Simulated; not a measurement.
# BeMgH (doublet): one geometry, many settings at distance Mg2–H3 = 3.196 Å, part 2 of 2

Gaussian basis; the settings change from run to run. Earlier steps stand in the parts before.

## (4) CCSDT(Q)/B on UHF/STO-3G

in.yaml

```yaml
crystal:
  periodic: [false, false, false]
  atoms:
    - {symbol: Be, position_ang: [0.000000, 0.000000, -2.788476]}
    - {symbol: Mg, position_ang: [0.000000, 0.000000, -0.203762]}
    - {symbol: H, position_ang: [0.000000, 0.000000, 2.992238]}
basis:
  gaussian: {orbitals: STO-3G}
magnetization: {spin_polarized: true, initial_magnetization: 1}
correlation: {method: ccsdt_q_b, electrons: outside_noble_gas}
accuracy: high
output: {forces: true}
```

Run with:

```
> dft run in.yaml --threads 1 --pin off --events-out ev --progress --plain --max-ram 2393MiB
```

What it wrote:

```text
Functional definition: HF
  name "HF"
  cite "Fock, Z. Phys. 61, 126 (1930) doi:10.1007/BF01340294"
  parent pbe
  exchange = exact_x
  correlation = 0
235 factors; integrals over basis functions are off by at most 6.0e-9 eV
mean field evaluation 1: about -5760.3016 eV, gradient 8.3e0 eV
mean field evaluation 2: about -5760.3069 eV, gradient 8.3e0 eV
mean field evaluation 4: about -5764.5036 eV, gradient 5.1e0 eV
mean field evaluation 8: about -5765.3616 eV, gradient 2.7e-1 eV
mean field evaluation 16: about -5765.7477 eV, gradient 3.1e-4 eV
mean field evaluation 32: about -5765.3657 eV, gradient 3.0e-1 eV
mean field evaluation 64: about -5765.7453 eV, gradient 1.9e-1 eV
mean field evaluation 96: about -5764.9884 eV, gradient 2.8e-2 eV
mean field evaluation 128: about -5765.8490 eV, gradient 5.7e-2 eV
mean field evaluation 160: about -5760.6953 eV, gradient 2.9e0 eV
mean field evaluation 192: about -5764.7125 eV, gradient 9.8e-1 eV
mean field evaluation 224: about -5764.6557 eV, gradient 6.1e-1 eV
mean field evaluation 256: about -5764.5424 eV, gradient 5.0e-1 eV
mean field evaluation 288: about -5759.0092 eV, gradient 1.0e1 eV
mean field evaluation 320: about -5765.7420 eV, gradient 9.2e-2 eV
mean field evaluation 352: about -5765.0165 eV, gradient 1.9e-3 eV
mean field evaluation 384: about -5763.8863 eV, gradient 6.1e-2 eV
mean field evaluation 416: about -5763.8262 eV, gradient 4.3e-1 eV
mean field evaluation 448: about -5763.8512 eV, gradient 4.0e-1 eV
mean field evaluation 480: about -5765.3562 eV, gradient 2.0e-2 eV
mean field evaluation 512: about -5765.0246 eV, gradient 6.4e-2 eV
mean field evaluation 544: about -5763.7504 eV, gradient 2.2e0 eV
mean field evaluation 576: about -5761.1491 eV, gradient 2.4e-1 eV
mean field evaluation 608: about -5762.4369 eV, gradient 7.8e-4 eV
mean field evaluation 640: about -5764.5106 eV, gradient 6.3e-1 eV
mean field evaluation 672: about -5764.3854 eV, gradient 1.4e0 eV
mean field evaluation 704: about -5764.5400 eV, gradient 5.7e-1 eV
mean field evaluation 736: about -5764.6072 eV, gradient 4.9e-1 eV
mean field evaluation 768: about -5756.7076 eV, gradient 9.1e0 eV
mean field evaluation 800: about -5761.0207 eV, gradient 5.1e-1 eV
mean field evaluation 832: about -5759.5312 eV, gradient 3.6e0 eV
mean field evaluation 864: about -5763.9652 eV, gradient 2.7e-2 eV
mean field evaluation 896: about -5762.3986 eV, gradient 3.2e0 eV
mean field evaluation 928: about -5763.9653 eV, gradient 7.7e-4 eV
mean field -5765.85002979 eV, -211.8910803614 hartree, gradient 4.6e-8 eV, S^2 1.432136; 19 other end points of the search recorded, 0 dependent functions left out
determinant -5765.85002979 eV, -211.8910803614 hartree, with singles and doubles -5767.54341964 eV, -211.9533112904 hartree
determinant -5765.74744349 eV, -211.8873103843 hartree, with singles and doubles -5767.52747752 eV, -211.9527254282 hartree
determinant -5765.01648636 eV, -211.8604482052 hartree, with singles and doubles -5765.85516994 eV, -211.8912692583 hartree
determinant -5764.98839435 eV, -211.8594158428 hartree, with singles and doubles -5765.86793270 eV, -211.8917382811 hartree
determinant -5763.96525427 eV, -211.8218161385 hartree, with singles and doubles -5765.36690911 eV, -211.8733260039 hartree
determinant -5763.88691612 eV, -211.8189372646 hartree, with singles and doubles -5765.31150494 eV, -211.8712899380 hartree
determinant -5762.43689897 eV, -211.7656501173 hartree, with singles and doubles -5762.75637478 eV, -211.7773906365 hartree
determinant -5765.85002979 eV, -211.8910803614 hartree, with singles and doubles -5767.61598048 eV, -211.9559778522 hartree
determinant -5765.74744349 eV, -211.8873103843 hartree, with singles and doubles -5767.61413796 eV, -211.9559101407 hartree
determinant -5765.35625024 eV, -211.8729342976 hartree, with singles and doubles -5767.68667086 eV, -211.9585756757 hartree
determinant -5762.70832213 eV, -211.7756247343 hartree, with singles and doubles -5765.71994866 eV, -211.8862999678 hartree
6 core orbitals not correlated: weight in the atoms' cores, before any rotation towards them, 1.000 or more for the frozen orbitals, at most 0.000 for the correlated occupied ones
reference -5765.85002979 eV, -211.8910803614 hartree; 3, 2 occupied and 6, 7 virtual orbitals, 235 factors
second order -0.64451029 eV of doubles, -0.00000000 eV of singles
cycle   1  -0.95762097 eV  change   -3.1e-1 eV  update   8.6e-2
cycle   2  -1.31467366 eV  change   -3.6e-1 eV  update   6.4e-2
cycle   3  -1.54847282 eV  change   -2.3e-1 eV  update   4.7e-2
cycle   4  -1.74262817 eV  change   -1.9e-1 eV  update   2.9e-2
cycle   5  -1.79732084 eV  change   -5.5e-2 eV  update   1.7e-2
cycle   6  -1.81766776 eV  change   -2.0e-2 eV  update   8.5e-3
cycle   7  -1.85358008 eV  change   -3.6e-2 eV  update   4.7e-3
cycle   8  -1.84134174 eV  change    1.2e-2 eV  update   1.4e-3
cycle   9  -1.84808293 eV  change   -6.7e-3 eV  update   8.4e-4
cycle  10  -1.84858615 eV  change   -5.0e-4 eV  update   2.7e-4
cycle  11  -1.84785612 eV  change    7.3e-4 eV  update   1.6e-4
cycle  12  -1.84803081 eV  change   -1.7e-4 eV  update   1.1e-4
cycle  13  -1.84793957 eV  change    9.1e-5 eV  update   8.3e-5
cycle  14  -1.84802655 eV  change   -8.7e-5 eV  update   6.5e-5
cycle  15  -1.84805485 eV  change   -2.8e-5 eV  update   4.0e-5
cycle  16  -1.84802549 eV  change    2.9e-5 eV  update   2.3e-5
cycle  17  -1.84800704 eV  change    1.8e-5 eV  update   1.2e-5
cycle  18  -1.84800334 eV  change    3.7e-6 eV  update   7.7e-6
cycle  19  -1.84799961 eV  change    3.7e-6 eV  update   4.4e-6
cycle  20  -1.84799777 eV  change    1.8e-6 eV  update   2.0e-6
cycle  21  -1.84800000 eV  change   -2.2e-6 eV  update   1.2e-6
cycle  22  -1.84800179 eV  change   -1.8e-6 eV  update   4.2e-7
cycle  23  -1.84800218 eV  change   -3.9e-7 eV  update   2.2e-7
cycle  24  -1.84800219 eV  change   -7.5e-9 eV  update   1.3e-7
cycle  25  -1.84800237 eV  change   -1.8e-7 eV  update   8.5e-8
cycle  26  -1.84800237 eV  change    6.6e-9 eV  update   7.6e-8
cycle  27  -1.84800231 eV  change    5.9e-8 eV  update   6.0e-8
cycle  28  -1.84800213 eV  change    1.8e-7 eV  update   1.1e-7
cycle  29  -1.84800209 eV  change    4.0e-8 eV  update   6.5e-8
cycle  30  -1.84800210 eV  change   -9.2e-9 eV  update   3.2e-8
cycle  31  -1.84800214 eV  change   -4.2e-8 eV  update   2.4e-8
cycle  32  -1.84800220 eV  change   -5.6e-8 eV  update   2.0e-8
cycle  33  -1.84800222 eV  change   -2.0e-8 eV  update   1.5e-8
cycle  34  -1.84800220 eV  change    1.3e-8 eV  update   1.2e-8
cycle  35  -1.84800222 eV  change   -1.4e-8 eV  update   7.7e-9
cycle  36  -1.84800222 eV  change   -3.6e-9 eV  update   4.6e-9
cycle  37  -1.84800222 eV  change    4.6e-9 eV  update   2.7e-9
cycle  38  -1.84800221 eV  change    8.6e-9 eV  update   1.8e-9
cycle  39  -1.84800220 eV  change    4.1e-9 eV  update  8.1e-10
cycle  40  -1.84800220 eV  change   7.9e-10 eV  update  4.4e-10
cycle  41  -1.84800220 eV  change   4.1e-11 eV  update  2.6e-10
perturbative correction -0.00436047 eV, -0.0001602441 hartree
the calculation of the forces begins
Total energy: -5767.70239246 eV, -211.9591534339 hartree
Atom 0 at     0.000000     0.000000    -2.788476 Å, force    -0.000000    -0.000000     0.673524 eV/Å
Atom 1 at     0.000000     0.000000    -0.203762 Å, force     0.000000     0.000000    -0.592383 eV/Å
Atom 2 at     0.000000     0.000000     2.992238 Å, force     0.000000     0.000000    -0.081141 eV/Å
Dipole moment:     0.000000     0.000000     0.968306 e Å
```

It took 4.4 s on 1 thread of AMD EPYC 7B13, shared host.

From the report: ⟨S²⟩ of the determinant 1.432 (pure doublet: 0.75); correlation -1.8524 eV; T1 0.150; largest double amplitude 0.32. The determinant is far from a pure spin state, so its energy mixes those of several spin states (harmless only where they are near-degenerate, as at dissociation).

## (5) NEVPT2(5,8)/cc-pVDZ

in.yaml

```yaml
crystal:
  periodic: [false, false, false]
  atoms:
    - {symbol: Be, position_ang: [0.000000, 0.000000, -2.788476]}
    - {symbol: Mg, position_ang: [0.000000, 0.000000, -0.203762]}
    - {symbol: H, position_ang: [0.000000, 0.000000, 2.992238]}
basis:
  gaussian: {orbitals: cc-pVDZ}
magnetization: {spin_polarized: false, initial_magnetization: 1}
hamiltonian: {pseudopotentials: {relativity: none}}
correlation: {method: sc_nevpt2, electrons: outside_noble_gas, active_space: {window: {electrons: 5, orbitals: 8}}}
```

Launched as before.

What it wrote:

```text
Functional definition: HF
  name "HF"
  cite "Fock, Z. Phys. 61, 126 (1930) doi:10.1007/BF01340294"
  parent pbe
  exchange = exact_x
  correlation = 0
336 factors; integrals over basis functions are off by at most 7.9e-4 eV
mean field evaluation 1: about -5838.8574 eV, gradient 9.1e0 eV
mean field evaluation 2: about -5838.8788 eV, gradient 9.2e0 eV
mean field evaluation 4: about -5840.3712 eV, gradient 1.6e0 eV
mean field evaluation 8: about -5840.5917 eV, gradient 1.9e0 eV
mean field evaluation 16: about -5841.1489 eV, gradient 7.7e-4 eV
mean field evaluation 32: about -5839.3021 eV, gradient 2.8e-6 eV
mean field evaluation 64: about -5840.0239 eV, gradient 1.5e0 eV
mean field evaluation 96: about -5839.2488 eV, gradient 6.0e0 eV
mean field evaluation 128: about -5840.3805 eV, gradient 1.2e-3 eV
mean field -5841.14891080 eV, -214.6582631990 hartree, gradient 7.7e-6 eV, S^2 0.750000; 11 other end points of the search recorded, 0 dependent functions left out
reference -5841.14891080 eV, -214.6582631990 hartree; 9, 8 occupied and 28, 29 virtual orbitals, 336 factors
state -5843.05688701 eV, -214.7283800315 hartree
state -5843.05688701 eV, -214.7283800315 hartree; corrected -5843.48938400 eV, -214.7442740027 hartree
state -5843.00701489 eV, -214.7265472647 hartree
state -5843.00701489 eV, -214.7265472647 hartree; corrected -5843.51190758 eV, -214.7451017289 hartree
state -5843.00701489 eV, -214.7265472647 hartree; corrected -5843.51190758 eV, -214.7451017289 hartree
WARN: the results are in doubt because another end's mean lies 0.050 eV lower, and its corrected mean 0.023 eV higher
Total energy: -5843.51190758 eV, -214.7451017289 hartree
In doubt: another end's mean lies 0.050 eV lower, and its corrected mean 0.023 eV higher
```

Run time: 7.5 s. Hardware: 1 thread of AMD EPYC 7B13, shared host.

From the report: 384 determinants; active occupations 1.89, 1.76, 1.00, 0.13, 0.07, 0.07, 0.04, 0.04. The program marks this result as in doubt; its last lines say why.

## (6) CISD/def2-TZVP

in.yaml

```yaml
crystal:
  periodic: [false, false, false]
  atoms:
    - {symbol: Be, position_ang: [0.000000, 0.000000, -2.788476]}
    - {symbol: Mg, position_ang: [0.000000, 0.000000, -0.203762]}
    - {symbol: H, position_ang: [0.000000, 0.000000, 2.992238]}
basis:
  gaussian: {orbitals: def2-TZVP}
magnetization: {spin_polarized: false, initial_magnetization: 1}
correlation: {active_space: {ras: {orbitals: [2, 1, 48], electrons: 5, max_holes: 2, max_particles: 2}, fixed_orbitals: true}}
output: {forces: true}
```

The command is unchanged.

What it wrote:

```text
Functional definition: HF
  name "HF"
  cite "Fock, Z. Phys. 61, 126 (1930) doi:10.1007/BF01340294"
  parent pbe
  exchange = exact_x
  correlation = 0
485 factors; integrals over basis functions are off by at most 6.8e-4 eV
mean field evaluation 1: about -5838.9036 eV, gradient 9.4e0 eV
mean field evaluation 2: about -5838.9041 eV, gradient 9.4e0 eV
mean field evaluation 4: about -5840.3788 eV, gradient 1.4e0 eV
mean field evaluation 8: about -5840.3789 eV, gradient 6.0e-1 eV
mean field evaluation 16: about -5841.1321 eV, gradient 2.8e-6 eV
mean field evaluation 32: about -5833.8334 eV, gradient 1.1e1 eV
mean field evaluation 64: about -5840.7472 eV, gradient 9.4e-6 eV
mean field evaluation 96: about -5839.3229 eV, gradient 5.4e-1 eV
mean field evaluation 128: about -5840.3836 eV, gradient 3.1e-2 eV
mean field -5841.13207213 eV, -214.6576443891 hartree, gradient 2.8e-6 eV, S^2 0.750000; 14 other end points of the search recorded, 0 dependent functions left out
reference -5841.13207213 eV, -214.6576443891 hartree; 9, 8 occupied and 48, 49 virtual orbitals, 485 factors
state -5843.47272481 eV, -214.7436617888 hartree
the calculation of the forces begins
Total energy: -5843.47272481 eV, -214.7436617888 hartree
Atom 0 at     0.000000     0.000000    -2.788476 Å, force     0.000000     0.000000    -0.831216 eV/Å
Atom 1 at     0.000000     0.000000    -0.203762 Å, force    -0.000000    -0.000000     1.052852 eV/Å
Atom 2 at     0.000000     0.000000     2.992238 Å, force     0.000000     0.000000    -0.221636 eV/Å
Dipole moment:    -0.000000    -0.000000    -0.093845 e Å
```

Run time: 3.9 s. Hardware: 1 thread of AMD EPYC 7B13, shared host; peak memory 0.32 GiB.

From the report: 8,237 determinants.

## (7) The runs in one table

 † marks a result that the program doubts.

```csv
level,correlated,functions,energy (eV),time
CCSD(T) on ROHF/cc-pVDZ (relativity set),outside noble gas,37,-5851.3863,3 s
CCSDT(Q) on UHF/def2-SVP,outside noble gas,32,-5841.1188,6 s
CCSDT(Q)/B on UHF/STO-3G,outside noble gas,15,-5767.7024,4.4 s
"NEVPT2(5,8)/cc-pVDZ †",outside noble gas,37,-5843.5119,7.5 s
CISD/def2-TZVP,outside noble gas,57,-5843.4727,3.9 s
```

## (8) What came out

This closing draws on all 2 parts.

| quantity | value |
| --- | --- |
| runs | 5 |
| quickest | CCSD(T) on ROHF/cc-pVDZ (relativity set), 3 s |
| slowest | NEVPT2(5,8)/cc-pVDZ †, 7.5 s |

Total energies in different bases, with other cores or another treatment of relativity can't be set against each other. NEVPT2(5,8)/cc-pVDZ † took 3 times as long as CCSD(T) on ROHF/cc-pVDZ (relativity set); the jobs differ in more than the method.
